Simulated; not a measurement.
# Al2O3: altered inputs and their outcomes, part 3 of 3

This session on Al2O3 sets out to alter the input in ways that users do by mistake, and trace each outcome to its cause.

DFT LDA, scalar-relativistic, plane waves, PAW.

The input of step 2, to which the differences refer:

```yaml
crystal:
  lattice:
    - [1.500843248, 0.8665122532, 5.76671378]
    - [-1.500843248, 0.8665122532, 5.76671378]
    - [0.0, -1.7330245065, 5.76671378]
  atoms:
    - { symbol: Al, position: [0.80706128, 0.80706128, 0.80706128] }
    - { symbol: Al, position: [0.30673961, 0.30673961, 0.30673961] }
    - { symbol: O, position: [0.97182741, 0.97182741, 0.97182741] }
    - { symbol: O, position: [0.41787587, 0.41787587, 0.41787587] }
    - { symbol: O, position: [0.19349481, 0.19349481, 0.19349481] }
basis:
  ecutwfc: 420
kpoints:
  mp_grid: { grid: [12, 12, 12] }
hamiltonian:
  xc: lda
scf:
  occupations: { method: gaussian, width: 0.02 }
output:
  forces: true
  stress: true
  eigenvalues: true
  populations: true
  write_density: true
  write_potential: true
  elf: true
  volumetric_format: npy
```

## 6. Trial 3: the input is changed

input.yaml reads:

```yaml
crystal:
  lattice:
    - [2.8361838251, 1.6374714948, 10.8975140265]
    - [-2.8361838251, 1.6374714948, 10.8975140265]
    - [0.0, -3.2749429898, 10.8975140265]
  atoms:
    - { symbol: Al, position: [0.80706128, 0.80706128, 0.80706128] }
    - { symbol: Al, position: [0.30673961, 0.30673961, 0.30673961] }
    - { symbol: O, position: [0.97182741, 0.97182741, 0.97182741] }
    - { symbol: O, position: [0.41787587, 0.41787587, 0.41787587] }
    - { symbol: O, position: [0.19349481, 0.19349481, 0.19349481] }
basis:
  ecutwfc: 420
kpoints:
  mp_grid: { grid: [6, 6, 6] }
hamiltonian:
  xc: lda
scf:
  occupations: { method: gaussian, width: 0.1 }
  max_iter: 65
output:
  forces: true
  stress: true
  eigenvalues: true
```

The run is started by

```bash
> dft run input.yaml --threads 1 --pin off --max-ram 2560MiB --backend cpu --events-out ev --progress --plain --runs-dir out
```

Standard output:

```text
Warning: RAYON_NUM_THREADS=1 ignored (pool sized by the plan → 1); use --threads N
basis.fft_grid_basis auto: the FFT boxes are laid along the combinations [[1, 0, -1], [0, 1, -1], [0, 0, 1]] of the cell's own vectors, 5.672, 5.672 and 11.379 Å long. The dense box has 40×40×80 points. Along the cell's own vectors, as sized, it would have 80×80×80, 4.00 times as many. Of the 6 symmetry operations that the crystal satisfies within crystal.symmetry.tolerance (time reversal apart; of a slab, those that keep its plane) the dense box along the cell's own vectors carries 6, and the one as laid loses 4 of those. basis.fft_grid_basis: typed keeps the cell's own vectors: state it where this run's energies or levels are differenced outside the engine with another run's, or held beside a run that keeps those vectors.
Engine: dft, aarch64-unknown-linux-gnu
Pseudopotentials: kind: paw
Pseudopotential: Al, paw, valence charge 3, recommended cutoff 420 eV (normal), Al.paw
Pseudopotential: O, paw, valence charge 6, recommended cutoff 420 eV (normal), O.paw
Functional definition: SPW92
  exchange = slater_x
  correlation = pw_c
Crystal: 5 atoms, lattice volume = 303.659 Å³
Basis set: ecut = 420 eV, 5971 PW (Γ), FFT grids on a1−a3, a2−a3, a3
Bands: 17, of which v1, the nominal top of the filled ones, is band 12 counted from 1 (11 counted from 0)
Symmetry: 6 space group operations
Space group: R3m (ITA 160), of the structure as read, at distance tolerance 6.7e-5 Å
k-points: 32 of 216 (time reversal used)
Non-local potential: Al, projectors of the file, l = 0: 2, l = 1: 2, l = 2: 1
Non-local potential: O, projectors of the file, l = 0: 2, l = 1: 2, l = 2: 1
PAW form: soft (Blöchl's): semilocal exchange-correlation on the pseudo side does not see the compensation charge
PAW frozen core: Al, regenerated for the run's functional, and the local potential with it (the file was generated under x = pbe(κ = 0.804, μ = 0.2195149727645171), c = pbe(β = 0.06672455060314922))
PAW frozen core: O, regenerated for the run's functional, and the local potential with it (the file was generated under x = pbe(κ = 0.804, μ = 0.2195149727645171), c = pbe(β = 0.06672455060314922))
PAW one-centre angular grid: Al, 110 points (default); XC on 64 Gauss nodes
PAW one-centre angular grid: O, 110 points (default); XC on 64 Gauss nodes
Initial density: superposition of atomic densities (neutral atoms: chi_scale 0, normalization atom), corrected by the library's trained network
Initial wavefunctions: pseudopotential atomic-orbital guess
Functional: x = slater, c = lda
SCF iter   1: F=—  HF=-2669.864657 eV  |F-HF|=—  |Δ(HF+E_count)|=         —  Δρ=2.85e-2  dr2=6.06e0  ethr=1.77e-3  ⟨swp⟩=6.1  Hψ=2922  notcnv=0
preconditioner: auto → LDOS  [metal: Δε(μ)=0.008 eV  Ē_g=2.608 eV  σ=0.100 eV  W_gap=0.05  n_scr=30 (ndim 8)  ℏωp=9.0 eV  f_vac=0.364  D(μ)=38.38/eV (n_scr^D=574)  β→1.0]
SCF iter   2: F=—  HF=-2669.832769 eV  |F-HF|=—  |Δ(HF+E_count)|=   3.19e-2  Δρ=1.04e-2  dr2=5.79e-1  ethr=1.77e-3  ⟨swp⟩=2.0  Hψ=896  notcnv=0
SCF iter   3: F=—  HF=-2669.833841 eV  |F-HF|=—  |Δ(HF+E_count)|=   1.07e-3  Δρ=1.52e-2  dr2=8.61e-1  ethr=1.77e-3  ⟨swp⟩=1.7  Hψ=566  notcnv=0
SCF iter   4: F=—  HF=-2669.820804 eV  |F-HF|=—  |Δ(HF+E_count)|=   1.30e-2  Δρ=6.12e-3  dr2=2.37e-1  ethr=1.77e-3  ⟨swp⟩=1.0  Hψ=544  notcnv=0
SCF iter   5: F=—  HF=-2669.808704 eV  |F-HF|=—  |Δ(HF+E_count)|=   1.21e-2  Δρ=5.02e-3  dr2=1.68e-1  ethr=9.89e-4  ⟨swp⟩=1.0  Hψ=544  notcnv=0
SCF iter   6: F=—  HF=-2669.812044 eV  |F-HF|=—  |Δ(HF+E_count)|=   3.34e-3  Δρ=3.05e-3  dr2=1.45e-2  ethr=7.02e-4  ⟨swp⟩=1.1  Hψ=804  notcnv=0
SCF iter   7: F=—  HF=-2669.812229 eV  |F-HF|=—  |Δ(HF+E_count)|=   1.85e-4  Δρ=2.19e-3  dr2=2.62e-2  ethr=6.03e-5  ⟨swp⟩=1.0  Hψ=544  notcnv=0
SCF iter   8: F=—  HF=-2669.812159 eV  |F-HF|=—  |Δ(HF+E_count)|=   7.00e-5  Δρ=1.52e-3  dr2=1.38e-2  ethr=6.03e-5  ⟨swp⟩=1.0  Hψ=544  notcnv=0
SCF iter   9: F=—  HF=-2669.812086 eV  |F-HF|=—  |Δ(HF+E_count)|=   7.33e-5  Δρ=1.16e-3  dr2=7.30e-3  ethr=5.76e-5  ⟨swp⟩=1.0  Hψ=544  notcnv=0
SCF iter  10: F=—  HF=-2669.811923 eV  |F-HF|=—  |Δ(HF+E_count)|=   1.62e-4  Δρ=2.40e-4  dr2=3.57e-4  ethr=3.04e-5  ⟨swp⟩=1.0  Hψ=544  notcnv=0
SCF iter  11: F=—  HF=-2669.811924 eV  |F-HF|=—  |Δ(HF+E_count)|=   9.64e-7  Δρ=1.06e-4  dr2=5.34e-5  ethr=1.49e-6  ⟨swp⟩=1.0  Hψ=544  notcnv=0
SCF iter  12: F=—  HF=-2669.811906 eV  |F-HF|=—  |Δ(HF+E_count)|=   1.87e-5  Δρ=7.68e-5  dr2=6.32e-6  ethr=2.23e-7  ⟨swp⟩=1.0  Hψ=544  notcnv=0
SCF iter  13: F=—  HF=-2669.811905 eV  |F-HF|=—  |Δ(HF+E_count)|=   6.23e-7  Δρ=1.55e-5  dr2=1.30e-6  ethr=2.63e-8  ⟨swp⟩=1.0  Hψ=544  notcnv=0
SCF iter  14: F=-2669.811905 eV  HF=-2669.811905 eV  |F-HF|=5.58e-8  |Δ(HF+E_count)|=   9.55e-8  Δρ=4.98e-6  dr2=7.59e-8  ethr=4.17e-10  ⟨swp⟩=3.8  Hψ=2130  notcnv=0
the search or the solves at the SCF's close seem to have found levels that the self-consistency loop had missed (the run counts 4). By its estimate they hold under 1e-12 electrons; where the run keeps them, the occupations were computed again with them
SCF 1 converged in 14 iterations: F = -2669.811905 eV  dr2 = 7.59e-8
SCF converged after 14 iterations
Free energy (F): -2669.811905 eV
Harris-Foulkes:  -2669.811905 eV  (|F-HF|=5.58e-8)
Internal energy: -2669.623778 eV  (E = F + TS)
E sigma→0 (E₀):  -2669.717842 eV
Entropy (-TS):   -0.188127 eV (-37.625 meV/atom)
Fermi energy:    -4.066628 eV
--- Per-component energies (eV) ---
  E_band       = -196.858223
  E_kinetic    = 521.952334
  E_local      = -1836.266937  (includes V_loc(G=0)·N_el)
  E_nonlocal   = 176.693913
  E_hartree    = 678.935409
  E_xc         = -272.168952
  E_vxc        = -306.816266  (∫ρ·V_xc dr)
  E_paw        = -1320.596497  (= ΣΔE_a)
  E_vpaw       = -110.306209  (= ΣTr[D̂ρ^β])
  E_aug_tail   = 0.006862  (compensation charges beyond the density's cutoff)
  E_ewald      = -618.582108
  E_core_change = 0.402198  (= ΣΔE_core)
  E_smearing   = -0.188127  (= −TS)
  E_closure    = -0.000000  (closes the sum)
  Σ components = -2669.811905   (vs F -2669.811905, Δ=0.00e0)
--- Forces (eV/Å), atoms counted from 1 ---
  atom   1  Al     0.00000000    -0.00000000     0.04223765
  atom   2  Al     0.00000000    -0.00000000     0.02773360
  atom   3  O      0.00000000    -0.00000000     0.01769603
  atom   4  O      0.00000000    -0.00000000     0.07552340
  atom   5  O      0.00000000     0.00000000    -0.16322173
  max |Σ_I F_I| component: 3.11e-5 eV/Å
--- Stress (GPa, compression-positive) ---
       -4.204837       0.000000      -0.000000
        0.000000      -4.204837      -0.000000
       -0.000000      -0.000000      -3.118735
  P = ⅓ Tr σ = -3.8428 GPa (-38.428 kbar)
--- Band table (eV; the first three rows and the last of 32) ---
  k-point 0: bands = ["-18.5369", "-18.4516", "-18.4447", "-6.7429", "-6.4795", "-4.4453", "-4.4453", "-4.3014", "-4.1484", "-4.1484", "-4.1383", "-4.1383", "-4.0823", "-4.0657", "-1.3285", "-0.5529", "-0.5425"]
  k-point 1: bands = ["-18.5362", "-18.4509", "-18.4447", "-6.7255", "-6.5194", "-4.4648", "-4.3680", "-4.2946", "-4.1868", "-4.1789", "-4.1286", "-4.1230", "-4.0842", "-4.0427", "-1.2350", "-0.7608", "-0.5589"]
  k-point 2: bands = ["-18.5347", "-18.4495", "-18.4449", "-6.6890", "-6.5914", "-4.5027", "-4.3181", "-4.2658", "-4.2154", "-4.1946", "-4.1173", "-4.0994", "-4.0692", "-4.0114", "-1.1280", "-0.9863", "-0.8742"]
  k-point 31: bands = ["-18.5369", "-18.4517", "-18.4446", "-6.7421", "-6.4806", "-4.4454", "-4.4454", "-4.3050", "-4.1474", "-4.1474", "-4.1393", "-4.1393", "-4.0811", "-4.0635", "-1.2312", "-0.7323", "-0.5421"]
```

It took 25 s on 1 thread of Arm Neoverse V1, shared host; peak memory 0.45 GiB.

**Diagnosis.** The run finishes without an error. The fault is lattice vectors in bohr read as angstrom. Every length is 1.89 times too long, so the atoms are nearly free. It gives an energy at zero smearing 5.92 eV per atom above the sound run's, a pressure of -3.8 GPa against -3.9, a largest force of 0.16 eV/Å against 0.02 and no gap against 4.22 eV. The cure is the vectors in angstrom.

## 7. Results

This closing draws on all 3 parts.

| quantity | value |
| --- | --- |
| trial 1 | a relaxation cut at too few steps: not converged |
| trial 2 | a functional's name that the program doesn't know: refused |
| trial 3 | lattice vectors in bohr read as angstrom: converged, wrong result |

**Reading.** Of the 3 altered inputs in this session: 1 refused, 1 not converged or ended by an error and 1 finished with a wrong result. Those that finish are the dangerous kind: their numbers look like results, and only the log's warnings or a comparison with a sound run give them away. Spin polarisation is off in the runs that give these values; a magnetic solution could lie lower.
